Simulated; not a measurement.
**Molecular dynamics of Al$_{8}$H$_{23}$**

input.yaml

```yaml
accuracy: low
crystal:
  lattice:
    - [-4.26927, -2.464864, 3.78548]
    - [4.26927, -2.464864, 3.78548]
    - [0.0, 4.929728, 3.78548]
  atoms:
    - { symbol: Al, position: [0.0, 0.0, 0.0] }
    - { symbol: Al, position: [0.5, 0.5, 0.5] }
    - { symbol: H, position: [0.435, 0.565, 0.75] }
    - { symbol: H, position: [0.75, 0.435, 0.565] }
    - { symbol: H, position: [0.565, 0.75, 0.435] }
    - { symbol: H, position: [0.565, 0.435, 0.25] }
    - { symbol: H, position: [0.25, 0.565, 0.435] }
    - { symbol: H, position: [0.435, 0.25, 0.565] }
    - { symbol: Al, position: [0.5, 0.5, 0.0] }
    - { symbol: Al, position: [0.0, 0.0, 0.5] }
    - { symbol: H, position: [0.935, 0.065, 0.75] }
    - { symbol: H, position: [0.25, 0.935, 0.565] }
    - { symbol: H, position: [0.065, 0.25, 0.435] }
    - { symbol: H, position: [0.065, 0.935, 0.25] }
    - { symbol: H, position: [0.935, 0.75, 0.565] }
    - { symbol: Al, position: [0.5, 0.0, 0.5] }
    - { symbol: Al, position: [0.0, 0.5, 0.0] }
    - { symbol: H, position: [0.935, 0.565, 0.25] }
    - { symbol: H, position: [0.25, 0.435, 0.065] }
    - { symbol: H, position: [0.065, 0.75, 0.935] }
    - { symbol: H, position: [0.065, 0.435, 0.75] }
    - { symbol: H, position: [0.75, 0.565, 0.935] }
    - { symbol: H, position: [0.935, 0.25, 0.065] }
    - { symbol: Al, position: [0.0, 0.5, 0.5] }
    - { symbol: Al, position: [0.5, 0.0, 0.0] }
    - { symbol: H, position: [0.435, 0.065, 0.25] }
    - { symbol: H, position: [0.75, 0.935, 0.065] }
    - { symbol: H, position: [0.565, 0.25, 0.935] }
    - { symbol: H, position: [0.565, 0.935, 0.75] }
    - { symbol: H, position: [0.25, 0.065, 0.935] }
    - { symbol: H, position: [0.435, 0.75, 0.065] }
basis:
  ecutwfc: 420.0
kpoints:
  mp_grid: { grid: [2, 2, 2] }
hamiltonian:
  xc: pbe
scf:
  occupations: { method: fermi_dirac, width: 0.05 }
  lower_state_search: "off"
md:
  timestep: 0.5
  n_steps: 400
  ensemble: nvt_langevin
  temperature: 1440.0
  initial_velocities: maxwell_boltzmann
  seed: 736504
  friction: 0.005
```

Launched with:

```bash
$ dft run input.yaml --threads 1 --pin off --max-ram 3072MiB --backend cpu --events-out ev --progress --plain --runs-dir out
```

It starts from an unrelaxed structure (largest force component 0.42 eV/Å).

Output, in part (step lines):

```
md step     0: t =     0.00 fs  T =  1393.5 K  F+E_penalty+E_count = -4662.64085058 eV  E_kin = 5.584032 eV  (7 SCF iters)
md step     1: t =     0.50 fs  T =  1386.6 K  F+E_penalty+E_count = -4662.59069582 eV  E_kin = 5.556309 eV  (7 SCF iters)
md step     2: t =     1.00 fs  T =  1318.0 K  F+E_penalty+E_count = -4662.44073119 eV  E_kin = 5.281466 eV  (7 SCF iters)
md step     3: t =     1.50 fs  T =  1273.9 K  F+E_penalty+E_count = -4662.20550251 eV  E_kin = 5.104591 eV  (7 SCF iters)
md step     4: t =     2.00 fs  T =  1173.4 K  F+E_penalty+E_count = -4661.91011198 eV  E_kin = 4.701806 eV  (7 SCF iters)
md step     5: t =     2.50 fs  T =  1084.9 K  F+E_penalty+E_count = -4661.59549034 eV  E_kin = 4.347217 eV  (5 SCF iters)
md step     6: t =     3.00 fs  T =   992.7 K  F+E_penalty+E_count = -4661.29653281 eV  E_kin = 3.977968 eV  (5 SCF iters)
md step     7: t =     3.50 fs  T =   941.6 K  F+E_penalty+E_count = -4661.04931931 eV  E_kin = 3.773195 eV  (5 SCF iters)
[... lines left out ...]
md step   400: t =   200.00 fs  T =  1239.9 K  F+E_penalty+E_count = -4657.69255072 eV  E_kin = 4.968418 eV  (7 SCF iters)
```

The steps, from the saved trajectory:

| time (fs) | T (K) | potential energy less start (eV) |
| --- | --- | --- |
| 0.0 | 1394 | 0.000 |
| 6.5 | 847 | 1.863 |
| 13.0 | 621 | 2.683 |
| 19.5 | 826 | 2.360 |
| 26.0 | 852 | 2.524 |
| 32.5 | 874 | 2.811 |
| 39.0 | 694 | 3.567 |
| 45.5 | 828 | 3.604 |
| 52.0 | 915 | 3.589 |
| 58.5 | 1012 | 3.524 |
| 65.0 | 827 | 3.839 |
| 71.5 | 868 | 3.937 |
| 78.0 | 772 | 3.927 |
| 84.5 | 868 | 3.710 |
| 91.0 | 875 | 3.865 |
| 97.5 | 973 | 3.484 |
| 104.0 | 1043 | 3.249 |
| 110.5 | 1218 | 2.841 |
| 117.0 | 1131 | 3.284 |
| 123.5 | 1148 | 3.363 |
| 130.0 | 976 | 4.064 |
| 136.5 | 815 | 4.807 |
| 143.0 | 992 | 4.019 |
| 149.5 | 1087 | 3.905 |
| 156.0 | 932 | 4.563 |
| 162.5 | 910 | 4.694 |
| 169.0 | 1039 | 4.139 |
| 175.5 | 1194 | 4.061 |
| 182.0 | 1288 | 4.292 |
| 188.5 | 914 | 5.723 |
| 195.0 | 972 | 5.547 |

All steps were run. The mean temperature of the second half is 27 % below the set value. A run of 0.2 ps of so small a system gives no equilibrium averages. Limits of this set-up: coarse k mesh, odd electron count without spin, low accuracy level.

Mean squared displacements from the first frame to the last, about the centre of mass: Al 0.11 Å², H 0.36 Å².

Last frame:

```xyz
31
Lattice="-4.2693 -2.4649 3.7855 4.2693 -2.4649 3.7855 0.0000 4.9297 3.7855" Properties=species:S:1:pos:R:3
Al -0.071 -0.062 -0.345
Al -0.018 0.015 5.553
H 0.395 1.407 6.233
H -1.126 -0.562 6.631
H 1.211 -1.127 6.179
H -0.840 -1.424 4.757
H 0.839 0.058 4.162
H -1.671 0.720 5.182
Al -0.098 -2.581 3.971
Al 0.630 2.330 1.505
H -3.471 1.555 5.847
H 3.904 -0.883 6.984
H 1.415 0.997 2.188
H 3.917 -1.474 4.774
H -0.899 -1.448 8.452
Al -1.871 0.943 3.385
Al 2.245 -1.509 1.518
H -1.637 -2.936 6.747
H 0.653 -1.370 2.387
H 2.596 2.062 6.269
H 1.417 2.278 4.608
H -0.451 0.954 8.372
H -2.890 -2.691 4.228
Al 2.148 0.978 3.693
Al -2.309 -1.253 1.496
H -1.131 -0.540 2.418
H 0.865 -3.377 6.708
H -1.344 2.353 6.684
H 1.780 0.257 7.835
H -0.903 3.848 4.343
H 1.245 -2.188 4.852
```

Time of the run: 23 min on 1 thread of Arm Neoverse V1, on a shared host, peak memory 0.48 GiB.
